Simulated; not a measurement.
# K3Ge: trial inputs, part 2 of 3

The task: vary one input for K3Ge at random, run each variation, and where one fails, undo its changes one group at a time.

DFT PBE, scalar-relativistic, plane waves, PAW for the reference; the trials change it, as their inputs show. The steps go on from the part before.

These settings were drawn at random to show what each does; none of the numbers is a converged property of the crystal.

The input of step 2, to which the differences refer:

```yaml
crystal:
  lattice:
    - [0.0, 4.311011, 4.311011]
    - [4.311011, 0.0, 4.311011]
    - [4.311011, 4.311011, 0.0]
  atoms:
    - { symbol: K, position: [0.25, 0.25, 0.25] }
    - { symbol: K, position: [0.75, 0.75, 0.75] }
    - { symbol: K, position: [0.5, 0.5, 0.5] }
    - { symbol: Ge, position: [0.0, 0.0, 0.0], spin: 1.0 }
basis:
  ecutwfc: 420
kpoints:
  mp_grid: { grid: [4, 4, 4] }
hamiltonian:
  xc: pbe
scf:
  occupations: { method: gaussian, width: 0.1 }
  lower_state_search: "off"
output:
  forces: true
  stress: true
  eigenvalues: true
  populations: true
magnetization:
  spin_polarized: true
```

## Step 8: Trial 5

input.yaml, as its differences from that of step 2:

```diff
@@ -9,7 +9,7 @@
     - { symbol: K, position: [0.5, 0.5, 0.5] }
-    - { symbol: Ge, position: [0.0, 0.0, 0.0], spin: 1.0 }
-basis:
-  ecutwfc: 420
+    - { symbol: Ge, position: [0.0, 0.0, 0.0], spin: 0.69 }
+total_charge: -0.5
+basis: {}
 kpoints:
-  mp_grid: { grid: [4, 4, 4] }
+  mp_grid: { grid: [1, 1, 1] }
 hamiltonian:
@@ -26 +26,5 @@
   spin_polarized: true
+relax:
+  adjacent_minimum: "off"
+  f_tol: 0.08
+  max_steps: 5
```

The run is started by

```
dft run input.yaml --threads 1 --pin off --max-ram 1331MiB --backend cpu --events-out ev --progress --plain --runs-dir out
```

The log of the run:

```text
Warning: output.stress: scf.convergence.dr2_threshold = 1e-7 eV (the SCF's general default) is looser than the 4e-10 eV advised for a printed stress (1e-10 eV for each atom of the cell: 4). What an SCF threshold leaves in a stress goes as its square root, and in the free energy as the threshold itself, and one threshold admits the most on a small cell: of the crystals measured, under no hybrid functional and no lock of the moments, on runs that ended without the residual-converged pass, on stresses that held no estimate of that error, the worst erred by over 100 MPa in a component at 1e-7 eV an atom and by under 5 at 1e-10. Every solve of this run answers to scf.convergence.dr2_threshold, and the tensor of one is reported: a single SCF on the reported geometry and on this run's grids (its basis.xc_grid and basis.ecutrho_ratio typed), with scf.convergence.dr2_threshold at 4e-10 eV or tighter, prints it and tightens no other solve. Else set scf.convergence.dr2_threshold to 4e-10 eV or tighter. The threshold is an SCF's pass mark: one that does not reach it within its budget of iterations ends unconverged, or closes short of it on a stop that the run arms, and scf.convergence.dr2_threshold's page says what that costs each kind of run
Warning: RAYON_NUM_THREADS=1 ignored (pool sized by the plan → 1); use --threads N
The last accepted step is kept in <dir> (removed where the run ends without a failure and the disk answers)
Engine: dft, x86_64-unknown-linux-gnu
Pseudopotentials: kind: paw
Pseudopotential: K, paw, valence charge 9, recommended cutoff 420 eV (normal), K.paw
Pseudopotential: Ge, paw, valence charge 14, recommended cutoff 420 eV (normal), Ge.paw
Functional definition: PBE
  parameter kappa = 0.804
  parameter beta = 0.06672455060314922
  exchange = pbe_x(kappa = kappa, mu = beta*pi^2/3)
  correlation = pbe_c(beta = beta)
Crystal: 4 atoms, lattice volume = 160.239 Å³
Basis set: ecut = 420 eV, 3119 PW (Γ), exchange–correlation on 90×90×90 points (8 copies of the dense FFT grid, shifted against one another)
Bands: 26, of which v1, the nominal top of the filled ones, is band 21 counted from 1 (20 counted from 0)
Symmetry: 48 space group operations
Space group: Fm-3m (ITA 225), of the structure as read, at distance tolerance 5.4e-5 Å
Magnetic group: BNS 225.116 (UNI 1618), of the structure as read, at distance tolerance 5.4e-5 Å
k-points: 1
Non-local potential: K, projectors of the file, l = 0: 3, l = 1: 2, l = 2: 2
Non-local potential: Ge, projectors of the file, l = 0: 2, l = 1: 2, l = 2: 3, l = 3: 1
PAW form: soft (Blöchl's): semilocal exchange-correlation on the pseudo side does not see the compensation charge
PAW one-centre angular grid: K, 110 points (default); XC on 64 Gauss nodes
PAW one-centre angular grid: Ge, 590 points (default); XC on 64 Gauss nodes
Initial density: superposition of atomic densities (chi_scale 0.1, normalization cell, long waves kept (reshape's long-wave potential 0.00 eV rms))
Starting moments: Σ|m| = 0.69 μB on 1 of 4 sites
Initial wavefunctions: pseudopotential atomic-orbital guess
Functional: x = pbe(κ = 0.804, μ = 0.2195149727645171), c = pbe(β = 0.06672455060314922)
SCF iter   1: F=—  HF=-8904.338336 eV  |F-HF|=—  |Δ(HF+E_count)|=         —  Δρ=4.15e-2 (↑4.15e-2 ↓1.02e-2)  dr2=2.44e0  dr2_m=8.58e-1  M=1.658 μB ∫|m|=1.658 μB  β_m=1.00  ethr=3.10e-3  ⟨swp⟩=5.0  Hψ=232  notcnv=0
preconditioner: auto → Resta (q_TF=auto, 2.178 Å⁻¹)  ε∞=5.9  [insulator: Δε(μ)=0.112 eV  Ē_g=3.627 eV  σ=0.100 eV  W_gap=0.55  n_scr=26 (ndim 8)  ℏωp=8.0 eV  f_vac=0.000  D(μ)=24.37/eV (n_scr^D=386)  ε∞_Penn≈5.9]
spin=Collinear: Resta preconditioning applied to the charge; magnetization (m = ρ↑ − ρ↓) channel mixes plain (no charge-response kernel on spin).
SCF iter   2: F=—  HF=-8903.982920 eV  |F-HF|=—  |Δ(HF+E_count)|=   3.55e-1  Δρ=1.18e-2 (↑1.15e-2 ↓1.18e-2)  dr2=9.21e-1  dr2_m=3.66e-2  M=2.500 μB ∫|m|=2.502 μB  β_m=1.00  ethr=3.10e-3  ⟨swp⟩=2.0  Hψ=114  notcnv=0
SCF iter   3: F=—  HF=-8903.847671 eV  |F-HF|=—  |Δ(HF+E_count)|=   1.35e-1  Δρ=2.51e-3 (↑2.04e-3 ↓2.51e-3)  dr2=2.99e-2  dr2_m=2.74e-3  M=2.500 μB ∫|m|=2.507 μB  β_m=1.00  ethr=2.22e-3  ⟨swp⟩=2.0  Hψ=98  notcnv=0
SCF iter   4: F=—  HF=-8903.882396 eV  |F-HF|=—  |Δ(HF+E_count)|=   3.47e-2  Δρ=8.71e-4 (↑8.71e-4 ↓7.46e-4)  dr2=3.14e-3  dr2_m=3.18e-4  M=2.500 μB ∫|m|=2.508 μB  β_m=1.00  ethr=7.20e-5  ⟨swp⟩=2.0  Hψ=98  notcnv=0
SCF iter   5: F=—  HF=-8903.919207 eV  |F-HF|=—  |Δ(HF+E_count)|=   3.68e-2  Δρ=3.99e-4 (↑3.99e-4 ↓3.26e-4)  dr2=1.68e-3  dr2_m=2.06e-5  M=2.500 μB ∫|m|=2.508 μB  β_m=0.30  ethr=7.57e-6  ⟨swp⟩=2.0  Hψ=86  notcnv=0
Mixer restart at iter 5: flushing history
spin-set hold released at iteration 5 (site moments contracting): the magnetisation degrees of freedom join the quasi-Newton model from the next iteration; the mixer history was flushed
SCF iter   6: F=—  HF=-8903.936479 eV  |F-HF|=—  |Δ(HF+E_count)|=   1.73e-2  Δρ=3.23e-4 (↑3.08e-4 ↓3.23e-4)  dr2=1.17e-3  dr2_m=1.35e-5  M=2.500 μB ∫|m|=2.508 μB  β_m=0.65  ethr=4.05e-6  ⟨swp⟩=2.0  Hψ=62  notcnv=0
SCF iter   7: F=—  HF=-8903.953249 eV  |F-HF|=—  |Δ(HF+E_count)|=   1.68e-2  Δρ=1.31e-4 (↑1.31e-4 ↓7.29e-5)  dr2=6.83e-5  dr2_m=4.44e-6  M=2.500 μB ∫|m|=2.508 μB  β_m=0.58  ethr=2.83e-6  ⟨swp⟩=2.0  Hψ=90  notcnv=0
SCF iter   8: F=—  HF=-8903.953178 eV  |F-HF|=—  |Δ(HF+E_count)|=   7.16e-5  Δρ=6.35e-5 (↑5.13e-5 ↓6.35e-5)  dr2=2.79e-5  dr2_m=1.25e-6  M=2.500 μB ∫|m|=2.508 μB  β_m=0.79  ethr=1.65e-7  ⟨swp⟩=2.0  Hψ=87  notcnv=0
SCF iter   9: F=—  HF=-8903.953188 eV  |F-HF|=—  |Δ(HF+E_count)|=   9.95e-6  Δρ=2.04e-5 (↑2.04e-5 ↓1.84e-5)  dr2=4.88e-6  dr2_m=5.49e-8  M=2.500 μB ∫|m|=2.508 μB  β_m=0.90  ethr=6.73e-8  ⟨swp⟩=2.5  Hψ=76  notcnv=0
SCF iter  10: F=—  HF=-8903.953189 eV  |F-HF|=—  |Δ(HF+E_count)|=   8.33e-7  Δρ=4.99e-6 (↑3.77e-6 ↓4.99e-6)  dr2=3.24e-7  dr2_m=2.53e-9  M=2.500 μB ∫|m|=2.508 μB  β_m=0.95  ethr=1.18e-8  ⟨swp⟩=2.0  Hψ=62  notcnv=0
SCF iter  11: F=-8903.953189 eV  HF=-8903.953189 eV  |F-HF|=3.00e-9  |Δ(HF+E_count)|=   5.27e-8  Δρ=1.07e-6 (↑1.07e-6 ↓8.27e-7)  dr2=1.06e-8  dr2_m=3.13e-10  M=2.500 μB ∫|m|=2.508 μB  ethr=2.41e-10  ⟨swp⟩=5.0  Hψ=194  notcnv=0
SCF 1 converged in 11 iterations: F = -8903.953189 eV  dr2 = 1.06e-8
relax step   1: F+E_penalty+E_count = -8903.95318869 eV  Δ(F+E_penalty+E_count) = +0.000e0 eV  max|allowed force component| = 6.505e-25 eV/Å  Δτ_max = 0.0000 Å  (11 SCF iters, accepted)
SCF converged after 11 iterations
Magnetization: 2.5000 μB (22.0000 up, 19.5000 down)
Absolute magnetization: 2.5122 μB (∫|ρ↑−ρ↓|, with the PAW one-centre terms)
Spin contamination: 0.0071 ħ² per cell (⟨S²⟩ above its minimum at these occupations)
Per-site moments (μB) at R_I (Å): [(0.09635279901179579, 1.5400460798225895), (0.09635279901179583, 1.5400460798225886), (0.027736497774010056, 1.5400460798225886), (1.3840075139338295, 1.540046079822589)]
Free energy (F): -8903.953189 eV
Harris-Foulkes:  -8903.953189 eV  (|F-HF|=3.00e-9)
Internal energy: -8903.900187 eV  (E = F + TS)
E sigma→0 (E₀):  -8903.926688 eV
Entropy (-TS):   -0.053001 eV (-13.250 meV/atom)
Fermi energy:    4.678864 eV
--- Per-component energies (eV) ---
  E_band       = -536.601024
  E_kinetic    = 875.166796
  E_local      = -4642.009401  (includes V_loc(G=0)·N_el)
  E_nonlocal   = 454.512095
  E_hartree    = 1863.282091
  E_xc         = -483.211375
  E_vxc        = -561.768713  (∫ρ·V_xc dr)
  E_paw        = -4359.680868  (= ΣΔE_a)
  E_vpaw       = -389.063916  (= ΣTr[D̂ρ^β])
  E_aug_tail   = 0.000274  (compensation charges beyond the density's cutoff)
  E_ewald      = -2611.959799
  E_smearing   = -0.053001  (= −TS)
  E_closure    = -0.000000  (closes the sum)
  E_deformation_potential = -4.728530  (in the stress; not in F)
  Σ components = -8903.953189   (vs F -8903.953189, Δ=0.00e0)
--- Forces (eV/Å), atoms counted from 1 ---
  atom   1  K      0.00000000     0.00000000    -0.00000000
  atom   2  K      0.00000000     0.00000000     0.00000000
  atom   3  K     -0.00000000    -0.00000000     0.00000000
  atom   4  Ge     0.00000000     0.00000000     0.00000000
  max |Σ_I F_I| component: 1.43e-24 eV/Å
--- Stress (GPa, compression-positive) ---
        2.804412      -0.000000      -0.000000
        0.000000       2.804412      -0.000000
       -0.000000      -0.000000       2.804412
  P = ⅓ Tr σ = 2.8044 GPa (28.044 kbar)
--- Band table (eV) ---
  k-point 0 ↑: bands = ["-27.5685", "-27.3131", "-27.3048", "-19.1536", "-19.1536", "-19.1536", "-19.1515", "-19.1515", "-11.1068", "-11.1068", "-11.1068", "-10.8532", "-10.8532", "-10.8532", "-10.7466", "-10.7466", "-10.7466", "-3.4808", "3.4270", "3.4270", "3.4270", "3.7318", "6.2192", "6.2192", "6.9513", "6.9513"]
  k-point 0 ↓: bands = ["-27.5512", "-27.2836", "-27.2752", "-19.0275", "-19.0275", "-19.0275", "-19.0251", "-19.0251", "-11.0979", "-11.0979", "-11.0979", "-10.8230", "-10.8230", "-10.8230", "-10.7160", "-10.7160", "-10.7160", "-2.2034", "3.9195", "4.7473", "4.7473", "4.7473", "6.5294", "6.5294", "7.1612", "7.1612"]
--- Relaxed structure (1 steps of the walk, 1 accepted, 0 SCFs on fresh bases) ---
  F+E_penalty+E_count = -8903.95318869 eV   max|allowed force component| = 6.505e-25 eV/Å
  atoms:
    - { symbol: K, position: [0.25, 0.25, 0.25] }
    - { symbol: K, position: [0.7499999999999999, 0.7499999999999999, 0.7499999999999999] }
    - { symbol: K, position: [0.5, 0.5, 0.5] }
    - { symbol: Ge, position: [0.0, 0.0, 0.0] }
--- Löwdin populations: 4 sites ---
  site symbol       q [e]    m [muB]
     0      K      8.6272     0.0071
     1      K      8.6272     0.0071
     2      K      8.7194    -0.0045
     3     Ge     15.2062     2.3360
  spilling = 0.007711 (of n_electrons = 41.500000)
```

Wall time 8.8 s (1 thread of an x86-64 CPU, shared host); peak memory 0.39 GiB.

The relaxation ends after 1 steps and 11 SCF iterations, 0.00 meV per atom under its start, at 40.06 Å³/atom: pressure 2.80 GPa (with the neutralising background of the charged cell), no gap on the mesh, cell moment 2.50 μB.

## Step 9: Trial 6

input.yaml, as its differences from that of step 2:

```diff
@@ -9,5 +9,5 @@
     - { symbol: K, position: [0.5, 0.5, 0.5] }
-    - { symbol: Ge, position: [0.0, 0.0, 0.0], spin: 1.0 }
+    - { symbol: Ge, position: [0.0, 0.0, 0.0], spin: 0.69 }
 basis:
-  ecutwfc: 420
+  ecutwfc: "15 Ry"
 kpoints:
@@ -17,4 +17,6 @@
 scf:
-  occupations: { method: gaussian, width: 0.1 }
+  occupations: { method: methfessel_paxton }
   lower_state_search: "off"
+  n_extra_bands: 0
+  max_iter: 40
 output:
```

The run is started by

```
dft run input.yaml --threads 1 --pin off --max-ram 1331MiB --backend cpu --events-out ev --progress --plain --runs-dir out
```

The log of the run:

```text
Error: inconsistent input (scf.n_extra_bands, scf.occupations.method): n_bands = 21 leaves no empty band above the 21 bands per channel that the deck's 41 electrons occupy, and the occupations search for the Fermi level (a smearing at a finite width, or tetrahedra): a level found among occupied bands alone can fill a metal as an insulator; raise scf.n_extra_bands until at least 22 bands are solved (omitted, it auto-derives to 26) (see scf.n_extra_bands in the input reference)
```

Wall time 0.39 s (1 thread, shared host); peak memory 0.08 GiB.

The program refuses the input.

(Continued in part 3 of 3.)
